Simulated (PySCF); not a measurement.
# wB97X/def2-TZVPP run of KBr (SMILES [K][Br])

What is the energy change on altering one bond length of KBr at wB97X/def2-TZVPP? 

Program for the calculation: PySCF 2.14.0.

4 further runs of the same task are left out: 4 set aside as unsound or not needed. Runs told in other sessions of the task aren't counted.

### Step 1. The system as given

KBr has 2 atoms, charge 0, and is taken as a singlet. As SMILES, `[K][Br]`. The shape is that of a PBE0-D4/def2-TZVP optimisation.

Bond lengths: K1–Br2 2.848 Å.

### Step 2. The energy at wB97X/def2-TZVPP

run.py

```python
from pyscf import gto, dft

molecule = gto.M(
    atom='''
K      2.318694    -0.868707     1.159158
Br    -2.262947     0.754946    -1.151410
''',
    max_memory=1860,
    verbose=4,
    unit='bohr',
    basis='def2-tzvpp',
)

myscf = dft.RKS(molecule)
myscf.xc = 'wb97x'
myscf.conv_tol = 1e-10
myscf.grids.level = 5
myscf.kernel()
if not myscf.converged:
    myscf = myscf.newton().run(myscf.mo_coeff, myscf.mo_occ)

etot = myscf.e_tot
print(f'total energy: {etot:.8f} hartree')
```

Started as:

```
OMP_NUM_THREADS=1 python run.py
```

What it wrote:

```text
PySCF version 2.14.0

[INPUT] num. atoms = 2
[INPUT] num. electrons = 54
[INPUT] charge = 0
[INPUT] spin (= nelec alpha-beta = 2S) = 0
[INPUT] symmetry False subgroup None
[INPUT] Mole.unit = bohr
[INPUT] Symbol           X                Y                Z      unit          X                Y                Z       unit  Magmom
[INPUT]  1 K      1.227000023897  -0.459699947367   0.613399997456 AA    2.318694000000  -0.868707000000   1.159158000000 Bohr   0.0
[INPUT]  2 Br    -1.197499981920   0.399500218675  -0.609299932425 AA   -2.262947000000   0.754946000000  -1.151410000000 Bohr   0.0

nuclear repulsion = 123.558983004034
number of shells = 29
number of NR pGTOs = 168
number of NR cGTOs = 81
basis = def2-tzvpp
ecp = {}

******** <class 'pyscf.dft.rks.RKS'> ********
method = RKS
initial guess = minao
damping factor = 0
level_shift factor = 0
DIIS = <class 'pyscf.scf.diis.CDIIS'>
diis_start_cycle = 1
diis_space = 8
diis_damp = 0
SCF conv_tol = 1e-10
SCF conv_tol_grad = None
SCF max_cycles = 50
direct_scf = True
direct_scf_tol = 1e-13
XC library pyscf.dft.libxc version 7.0.0
    S. Lehtola, C. Steigemann, M. J.T. Oliveira, and M. A.L. Marques.,  SoftwareX 7, 1–5 (2018)
XC functionals = wb97x
radial grids:
    Treutler-Ahlrichs [JCP 102, 346 (1995); DOI:10.1063/1.469408] (M4) radial grids

becke partition: Becke, JCP 88, 2547 (1988); DOI:10.1063/1.454033
pruning grids: <function nwchem_prune>
grids dens level: 5
symmetrized grids: False
atomic radii adjust function: <function treutler_atomic_radii_adjust>
small_rho_cutoff = 0
Set gradient conv threshold to 1e-05
Initial guess from minao.
tot grids = 87888
init E= -3172.91938770867
  HOMO = -0.400158031590217  LUMO = -0.0682326368729358  gap/eV = 9.03215
cycle= 1 E= -3174.16591578703  delta_E= -1.25  |g|= 0.307  |ddm|= 1.14
  HOMO = -0.229965750754537  LUMO = -0.00447297210461617  gap/eV = 6.13597
cycle= 2 E= -3174.19263554676  delta_E= -0.0267  |g|= 0.132  |ddm|= 0.596
  HOMO = -0.295225621549732  LUMO = 0.000207564113287262  gap/eV = 8.03915
cycle= 3 E= -3174.19689776303  delta_E= -0.00426  |g|= 0.0495  |ddm|= 0.181
  HOMO = -0.292409610728788  LUMO = 0.000367304367941301  gap/eV = 7.96687
cycle= 4 E= -3174.19708309925  delta_E= -0.000185  |g|= 0.00758  |ddm|= 0.0241
  HOMO = -0.295704253155839  LUMO = 0.000679748416708925  gap/eV = 8.06502
cycle= 5 E= -3174.19710240591  delta_E= -1.93e-05  |g|= 0.000898  |ddm|= 0.0142
  HOMO = -0.295775953337329  LUMO = 0.000766021949981877  gap/eV = 8.06932
cycle= 6 E= -3174.19710343031  delta_E= -1.02e-06  |g|= 0.000296  |ddm|= 0.00302
  HOMO = -0.295793432855252  LUMO = 0.000758697498848271  gap/eV = 8.06959
cycle= 7 E= -3174.1971035457  delta_E= -1.15e-07  |g|= 8.05e-05  |ddm|= 0.00113
  HOMO = -0.295784820266782  LUMO = 0.000761597869200159  gap/eV = 8.06944
cycle= 8 E= -3174.19710355431  delta_E= -8.61e-09  |g|= 1.12e-05  |ddm|= 0.000385
  HOMO = -0.295783176170425  LUMO = 0.000761483966508436  gap/eV = 8.06939
cycle= 9 E= -3174.19710355445  delta_E= -1.41e-10  |g|= 3.27e-06  |ddm|= 6.07e-05
  HOMO = -0.2957830667195  LUMO = 0.000761177529201795  gap/eV = 8.06938
cycle= 10 E= -3174.1971035545  delta_E= -4.68e-11  |g|= 1.06e-06  |ddm|= 1.25e-05
  HOMO = -0.295782846478018  LUMO = 0.00076113895984431  gap/eV = 8.06937
Extra cycle  E= -3174.19710355448  delta_E= 1.36e-11  |g|= 4.58e-07  |ddm|= 3.5e-06
converged SCF energy = -3174.19710355448
total energy: -3174.19710355 hartree
```

Wall time 13 s (1 thread of Arm Neoverse V1, shared host); peak memory 0.38 GiB.

### Step 3. The distorted shape, same level

run.py

```python
from pyscf import gto, dft

molecule = gto.M(
    atom='''
K      3.005999    -1.112276     1.505773
Br    -2.262947     0.754946    -1.151410
''',
    verbose=3,
    unit='bohr',
    max_memory=1860,
    basis='def2-tzvpp',
)

calc0 = dft.RKS(molecule, xc='wb97x')
calc0.conv_tol = 1e-10
calc0.grids.level = 5
calc0.kernel()
if not calc0.converged:
    calc0 = calc0.newton().run(calc0.mo_coeff, calc0.mo_occ)

etot = calc0.e_tot
print('Final energy', etot)
```

Started as:

```
OMP_NUM_THREADS=1 python run.py
```

What it wrote:

```text
converged SCF energy = -3174.1881284188
Final energy -3174.1881284188025
```

It took 13 s on 1 thread of Arm Neoverse V1, shared host; peak memory 0.38 GiB.

### Step 4. Results

Level: wB97X/def2-TZVPP.

| quantity | value |
| --- | --- |
| first shape: total energy | -3174.19710 Eh |
| first shape: dipole moment | 10.93 D |
| first shape: HOMO energy | -8.05 eV |
| first shape: LUMO energy | 0.02 eV |
| first shape: HOMO–LUMO gap | 8.07 eV |
| distorted shape: total energy | -3174.18813 Eh |
| distorted shape: dipole moment | 12.99 D |
| distorted shape: HOMO energy | -7.60 eV |
| distorted shape: LUMO energy | -0.21 eV |
| distorted shape: HOMO–LUMO gap | 7.39 eV |
| energy change with the K1–Br2 bond stretched from 2.848 to 3.275 Å | 0.244 eV |

With the K1–Br2 bond stretched from 2.848 to 3.275 Å the energy rises by 0.24 eV (23.6 kJ/mol). The first shape isn't relaxed at this level, so the change isn't measured from a minimum.
